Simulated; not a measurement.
**Re: stress in a strained cell**

Re is deformed so: equal xy, yz and zx engineering shear strains of +1 %. What stress and forces result, by LAPW, PAW and all-electron datasets made for the crystal?

Computed with an electronic-structure code (DFT LDA, scalar-relativistic, unless a step's input says otherwise).

**1. Starting point**

Symmetry: Fm-3m, No. 225, cubic system. The conventional cell has a = 3.950 Å, b = 3.950 Å, c = 3.950 Å, α = 90.00°, β = 90.00°, γ = 90.00°. Re (site symmetry m-3m) is surrounded by 12 Re at 2.79 Å.

Coordinates:

```
CELL_PARAMETERS angstrom
0.00000 1.97500 1.97500
1.97500 0.00000 1.97500
1.97500 1.97500 0.00000
ATOMIC_POSITIONS crystal
Re 0.00000 0.00000 0.00000
```

**2. The deformed structure**

Space group Fm-3m before, R-3m after.

**3. All-electron LAPW**

input.yaml

```yaml
crystal:
  lattice:
    - [0.01975, 1.984875, 1.984875]
    - [1.984875, 0.01975, 1.984875]
    - [1.984875, 1.984875, 0.01975]
  atoms:
    - { symbol: Re, position: [0.0, 0.0, 0.0] }
kpoints:
  mp_grid: { grid: [14, 14, 14] }
  band_path:
    path:
      - [0.0, 0.0, 0.0]
      - [0.5, 0.5, 0.5]
      - [0.247543133, 0.5, 0.752456867]
      - [-0.247543133, 0.247543133, 0.5]
      - [0.0, 0.0, 0.5]
      - [0.0, 0.0, 0.0]
      - [-0.3737715665, 0.0, 0.3737715665]
      - [0.0, 0.3737715665, 0.6262284335]
      - [0.0, 0.5, 0.5]
    npoints: 5
scf:
  occupations: { method: fermi_dirac, width: 0.03 }
hamiltonian:
  xc: lda
  pseudopotentials: { kind: all_electron, lapw: { basis_error: 0.001 } }
output:
  forces: true
  stress: true
  eigenvalues: true
```

Run with:

```console
$ dft run input.yaml --threads 1 --pin off --max-ram 3072MiB --backend cpu --events-out ev --progress --plain --runs-dir out
```

Output, shortened:

```text
LAPW: plane waves up to 8.428 Å⁻¹, error target 1.0e-3 eV per atom; small_component_spin mean_spin; Re in spheres of 1.390 Å, 39 of its electrons in bands, Dirac shells []
[...]
Pseudopotentials: kind: all_electron
Pseudopotential: Re, LAPW, valence charge 39, Koelling and Harmon's equation, gaussian nucleus
Functional definition: SPW92
[...]
Crystal: 1 atoms, lattice volume = 15.406 Å³
Basis set: ecut = 270.6341106820306 eV, 169 PW (Γ), FFT grids on a1−a3, a2−a3, a3, exchange–correlation at level 2
Bands: 24, of which v1, the nominal top of the filled ones, is band 20 counted from 1 (19 counted from 0)
Symmetry: 12 space group operations
Space group: R-3m (ITA 166), of the structure as read, at distance tolerance 2.5e-5 Å
k-points: 288 of 2744
[...]
SCF iter   1: F=—  HF=-453892.777935 eV  |F-HF|=—  |Δ(HF+E_count)|=         —  Δρ=3.01e-2  dr2=6.76e-2  ethr=1.72e-4  ⟨swp⟩=3.0  Hψ=43751  notcnv=0
[...]
the basis was enlarged: its passes take 454.5 KiB over the memory plan, 1 of 1 planned eigensolver slots
[...]
SCF iter   8: F=-453892.554922 eV  HF=-453892.554922 eV  |F-HF|=3.26e-8  |Δ(HF+E_count)|=   2.23e-7  Δρ=2.17e-5  dr2=6.02e-8  ethr=2.66e-9  ⟨swp⟩=2.0  Hψ=20076  notcnv=0
[...]
NSCF: frozen V_eff on 41 k-points
SCF converged after 8 iterations
Free energy (F): -453892.554922 eV
[...]
E sigma→0 (E₀):  -453892.553015 eV
Entropy (-TS):   -0.003815 eV (-3.815 meV/atom)
Fermi energy:    29.139948 eV
[...]
--- Forces (eV/Å), atoms counted from 1 ---
  atom   1  Re     0.00000000     0.00000000    -0.00000000
[...]
--- Stress (GPa, compression-positive) ---
      -23.648917      -1.593123      -1.593123
       -1.593123     -23.648917      -1.593123
       -1.593123      -1.593123     -23.648917
  P = ⅓ Tr σ = -23.6489 GPa (-236.489 kbar)
--- Band table (eV; the first three rows and the last of 288) ---
  k-point 0: bands = ["-220.2659", "-220.2659", "-220.2511", "-220.2479", "-220.2479", "-50.9169", "-12.2575", "-12.2128", "-12.2128", "-8.0996", "-8.0996", "-8.0990", "-8.0859", "-8.0696", "-8.0696", "-8.0624", "19.3627", "27.1746", "27.4362", "27.4362", "30.3221", "30.3221", "42.2719", "47.2702"]
[...]
```

It took 41 s on 1 thread of Arm Neoverse V1, shared host; peak memory 0.51 GiB.

This run gives: pressure -23.65 GPa; no gap.

**4. PAW on the default files**

input.yaml

```yaml
crystal:
  lattice:
    - [0.01975, 1.984875, 1.984875]
    - [1.984875, 0.01975, 1.984875]
    - [1.984875, 1.984875, 0.01975]
  atoms:
    - { symbol: Re, position: [0.0, 0.0, 0.0] }
kpoints:
  mp_grid: { grid: [14, 14, 14] }
scf:
  occupations: { method: fermi_dirac, width: 0.03 }
hamiltonian:
  xc: lda
  pseudopotentials: { kind: paw }
output:
  forces: true
  stress: true
  eigenvalues: true
  efg: { contact_densities: true }
  write_density: true
  write_potential: true
  elf: true
  volumetric_format: npy
```

Run with:

```console
$ dft run input.yaml --threads 1 --pin off --max-ram 3072MiB --backend cpu --events-out ev --progress --plain --runs-dir out
```

Output:

```text
Re: output.efg is read without spin–orbit coupling, which moves field gradients at and beside such atoms by some per cent and up to a factor of two; PAW files take it under magnetization.noncollinear and magnetization.spin_orbit
Engine: dft
Pseudopotentials: kind: paw
Pseudopotential: Re, paw, valence charge 15, recommended cutoff 420 eV (normal)
[... 1 set-up line as earlier in the session ...]
  exchange = slater_x
  correlation = pw_c
Crystal: 1 atoms, lattice volume = 15.406 Å³
Basis set: ecut = 420 eV, 313 PW (Γ)
Bands: 12, of which v1, the nominal top of the filled ones, is band 8 counted from 1 (7 counted from 0)
[... 2 set-up lines as earlier in the session ...]
k-points: 288 of 2744
Non-local potential: Re, projectors of the file, l = 0: 3, l = 1: 2, l = 2: 2, l = 3: 1
PAW form: soft (Blöchl's): semilocal exchange-correlation on the pseudo side does not see the compensation charge
PAW frozen core: Re, regenerated for the run's functional, and the local potential with it (the file was generated under x = pbe(κ = 0.804, μ = 0.2195149727645171), c = pbe(β = 0.06672455060314922))
PAW one-centre angular grid: Re, 590 points (default); XC on 64 Gauss nodes
Initial density: superposition of atomic densities (neutral atoms: chi_scale 0, normalization atom), corrected by the library's trained network
Initial wavefunctions: pseudopotential atomic-orbital guess
Functional: x = slater, c = lda
SCF iter   1: F=—  HF=-10607.492178 eV  |F-HF|=—  |Δ(HF+E_count)|=         —  Δρ=8.41e-3  dr2=5.22e-3  ethr=1.77e-3  ⟨swp⟩=5.4  Hψ=18982  notcnv=0
preconditioner: auto → none  [metal: Δε(μ)=0.012 eV  Ē_g=10.909 eV  σ=0.030 eV  W_gap=0.10  n_scr=0 (ndim 8)  ℏωp=25.0 eV  f_vac=0.000  D(μ)=1.32/eV (n_scr^D=14)]
SCF iter   2: F=—  HF=-10607.490979 eV  |F-HF|=—  |Δ(HF+E_count)|=   1.20e-3  Δρ=3.62e-3  dr2=4.17e-4  ethr=3.48e-5  ⟨swp⟩=2.6  Hψ=7620  notcnv=0  defer=66
SCF iter   3: F=—  HF=-10607.491050 eV  |F-HF|=—  |Δ(HF+E_count)|=   7.07e-5  Δρ=1.17e-3  dr2=4.34e-5  ethr=2.78e-6  ⟨swp⟩=1.0  Hψ=3388  notcnv=0  defer=66
SCF iter   4: F=—  HF=-10607.491060 eV  |F-HF|=—  |Δ(HF+E_count)|=   9.57e-6  Δρ=3.13e-5  dr2=3.18e-8  ethr=2.89e-7  ⟨swp⟩=1.0  Hψ=3388  notcnv=0  defer=66
iter 5 did not close the SCF: its close was put off for the readings that it lacked (scf_convergence_deferred on its scf_iter line)
SCF iter   5: F=-10607.491060 eV  HF=-10607.491060 eV  |F-HF|=6.44e-10  |Δ(HF+E_count)|=   2.33e-8  Δρ=5.90e-6  dr2=1.39e-9  ethr=2.12e-10  ⟨swp⟩=2.0  Hψ=5572  notcnv=0  defer=66
SCF iter   6: F=-10607.491060 eV  HF=-10607.491060 eV  |F-HF|=3.82e-11  |Δ(HF+E_count)|=  3.07e-10  Δρ=1.06e-6  dr2=5.49e-11  ethr=9.28e-12  ⟨swp⟩=4.7  Hψ=17204  notcnv=0
SCF 1 converged in 6 iterations: F = -10607.491060 eV  dr2 = 5.49e-11
SCF converged after 6 iterations
Free energy (F): -10607.491060 eV
Harris-Foulkes:  -10607.491060 eV  (|F-HF|=3.82e-11)
Internal energy: -10607.487243 eV  (E = F + TS)
E sigma→0 (E₀):  -10607.489151 eV
Entropy (-TS):   -0.003817 eV (-3.817 meV/atom)
Fermi energy:    22.620830 eV
--- Per-component energies (eV) ---
  E_band       = -94.476202
  E_kinetic    = 539.215718
  E_local      = -802.311671  (includes V_loc(G=0)·N_el)
  E_nonlocal   = 54.089492
  E_hartree    = 283.209345
  E_xc         = -400.041208
  E_vxc        = -303.650260  (∫ρ·V_xc dr)
  E_paw        = -8401.652705  (= ΣΔE_a)
  E_vpaw       = -148.238055  (= ΣTr[D̂ρ^β])
  E_aug_tail   = -0.000071  (compensation charges beyond the density's cutoff)
  E_ewald      = -1880.315219
  E_core_change = 0.319076  (= ΣΔE_core)
  E_smearing   = -0.003817  (= −TS)
  E_closure    = 0.000000  (closes the sum)
  Σ components = -10607.491060   (vs F -10607.491060, Δ=0.00e0)
--- Forces (eV/Å), atoms counted from 1 ---
  atom   1  Re     0.00000000    -0.00000000    -0.00000000
  max |Σ_I F_I| component: 1.31e-31 eV/Å
--- Stress (GPa, compression-positive) ---
      -23.753036      -1.592762      -1.592762
       -1.592762     -23.753036      -1.592762
       -1.592762      -1.592762     -23.753036
  P = ⅓ Tr σ = -23.7530 GPa (-237.530 kbar)
--- PAW observables at the nuclei: V_zz in 10²¹ V/m², potentials from the cell's mean, atoms counted from 1 ---
  atom   1  Re V_zz =    +3.122344   η = 0.0000   by run symmetry: allowed
            electrostatic potential = -15142.607326 V   contact ρ = 9507412.244246 e/Å³
--- Band table (eV; the first three rows and the last of 288) ---
  k-point 0: bands = ["-57.4338", "-18.7766", "-18.7315", "-18.7315", "12.8478", "20.6557", "20.9175", "20.9175", "23.8027", "23.8027", "35.7551", "40.7533"]
  k-point 1: bands = ["-57.4290", "-18.7998", "-18.7709", "-18.7393", "13.0773", "20.6850", "20.8360", "21.0294", "23.7133", "23.7179", "36.1904", "40.1508"]
  k-point 2: bands = ["-57.4155", "-18.9468", "-18.7975", "-18.7611", "13.7231", "20.3738", "21.0262", "21.2914", "23.5579", "23.5744", "37.2134", "38.6520"]
  k-point 287: bands = ["-57.3446", "-19.7858", "-18.8631", "-18.8631", "16.0553", "20.6884", "20.6884", "22.7125", "26.1472", "26.1472", "31.6995", "35.5024"]
```

It took 5.9 s on 1 thread of Arm Neoverse V1, shared host; peak memory 0.38 GiB.

Result: pressure -23.75 GPa; no gap; Vzz Re 3.12 (η = 0.00) (10²¹ V/m²).

The fields are shown in the conventional cell of this run's space group, carried over from its grid by interpolation.

Density in a lattice plane of the grid's cell (edges 2.78 and 6.91 Å, at 0.000 of the third edge), which holds Re.

Values in e/Å³, 12 rows by 6 columns:
```
4.39 2.33 0.55 0.33 0.55 2.33
0.47 0.41 0.33 0.30 0.33 0.41
0.32 0.36 0.52 0.69 0.52 0.36
0.33 0.44 1.01 1.74 1.01 0.44
0.24 0.30 0.52 0.77 0.52 0.30
0.19 0.23 0.32 0.39 0.32 0.23
0.24 0.30 0.52 0.77 0.52 0.30
0.33 0.44 1.01 1.74 1.01 0.44
0.32 0.36 0.52 0.69 0.52 0.36
0.47 0.41 0.33 0.30 0.33 0.41
4.39 2.33 0.55 0.33 0.55 2.33
6.41 5.65 1.12 0.41 1.12 5.65
```
Columns run along the first of these edges and rows up along the second, over one cell in 6 and 12 even steps from the bottom left corner. Atoms in the plane (fractional): Re at (0.00, 0.00).

ELF in the same plane.

Ten even steps from ' ' (0.23) to '@' (0.71):
```
%%@@%%::..--..::%%@@
%%**::  ..--..  ::**
......::::::::::....
------::      ::----
==--::          ::--
==--....::--::....--
--::....--++--....::
::::    ..::..    ::
....................
  ....::------::....
....................
::::    ..::..    ::
--::....--++--....::
==--....::--::....--
==--::          ::--
------::      ::----
......::::::::::....
%%**::  ..--..  ::**
%%@@%%::..--..::%%@@
  **@@==..--..==@@**
```
Columns run along the first of these edges and rows up along the second, over one cell in 10 and 20 even steps from the bottom left corner. Atoms in the plane (fractional): Re at (0.00, 0.00).

Both are smooth fields of the valence electrons: close to the nuclei they are not physical.

**5. Datasets made for this crystal**

input.yaml: that of step 4 with these lines changed.

```diff
@@ -13,3 +13,3 @@
   xc: lda
-  pseudopotentials: { kind: paw }
+  pseudopotentials: { kind: all_electron, datasets: crystal }
 output:
@@ -19,5 +19 @@
   efg: { contact_densities: true }
-  write_density: true
-  write_potential: true
-  elf: true
-  volumetric_format: npy
```

Run with:

```console
$ dft run input.yaml --threads 1 --pin off --max-ram 3072MiB --backend cpu --events-out ev --progress --plain --runs-dir out
```

Output, shortened:

```text
[...]
Re: output.efg is read without spin–orbit coupling, which moves field gradients at and beside such atoms by some per cent and up to a factor of two; PAW files take it under magnetization.noncollinear and magnetization.spin_orbit
[...]
[... 1 set-up line as earlier in the session ...]
Pseudopotential: Re, paw, valence charge 29, recommended cutoff 260 eV (normal), Koelling and Harmon's equation, gaussian nucleus
[... 1 set-up line as earlier in the session ...]
[...]
Crystal: 1 atoms, lattice volume = 15.406 Å³
Basis set: ecut = 260 eV, 145 PW (Γ)
Bands: 12, of which v1, the nominal top of the filled ones, is band 8 counted from 1 (7 counted from 0)
[... 2 set-up lines as earlier in the session ...]
k-points: 288 of 2744
[...]
Fermi energy:    29.139967 eV
[...]
  The terms above E_closure are by the made datasets' own strengths, without shells solved beside the bands.
--- Forces (eV/Å), atoms counted from 1 ---
  atom   1  Re     0.00000000    -0.00000000     0.00000000
[...]
--- Stress (GPa, compression-positive) ---
      -23.652338      -1.591617      -1.591617
       -1.591617     -23.652338      -1.591617
       -1.591617      -1.591617     -23.652338
  P = ⅓ Tr σ = -23.6523 GPa (-236.523 kbar)
  It holds what live shells' own plane waves past their cutoff add
--- PAW observables at the nuclei: V_zz in 10²¹ V/m², potentials from the cell's mean, atoms counted from 1 ---
  atom   1  Re V_zz =    +3.117536   η = 0.0000   by run symmetry: allowed
            electrostatic potential = -15136.390076 V   contact ρ = 9502192.293655 e/Å³
--- Band table (eV; the first three rows and the last of 288) ---
  k-point 0: bands = ["-50.9168", "-12.2572", "-12.2128", "-12.2128", "19.3627", "27.1746", "27.4361", "27.4361", "30.3222", "30.3222"]
[...]
```

It took 29 s on 1 thread of Arm Neoverse V1, shared host; peak memory 0.71 GiB.

In short: pressure -23.65 GPa; no gap; Vzz Re 3.12 (η = 0.00) (10²¹ V/m²).

**6. Stress and forces compared**

Stress (GPa, compression positive):

```csv
method,xx,yy,zz,yz,xz,xy
LAPW,-23.65,-23.65,-23.65,-1.59,-1.59,-1.59
PAW,-23.75,-23.75,-23.75,-1.59,-1.59,-1.59
crystal datasets,-23.65,-23.65,-23.65,-1.59,-1.59,-1.59
```

| method | pressure (GPa) | Vzz Re (10²¹ V/m²) | SCF cycles, all passes |
| --- | --- | --- | --- |
| LAPW | -23.65 | – | 8 |
| PAW | -23.75 | 3.12 | 6 |
| crystal datasets | -23.65 | 3.12 | 7 |

**7. What came out**

```
                                 quantity                                                 value
                                 pressure  LAPW -23.65, PAW -23.75, crystal datasets -23.65 GPa
largest shear or deviatoric stress (LAPW)                                              1.59 GPa
```

In words: The largest part of the stress beyond the pressure is 1.59 GPa in size. No run of the undeformed cell stands beside it, so the pressure holds what the given cell had before the change. PAW: stress within 0.10 GPa of LAPW. Crystal datasets: stress within 0.01 GPa of LAPW. Spin-orbit coupling is left out, though the cell holds Re; in elements this heavy it can shift bands and gaps by tenths of an eV.
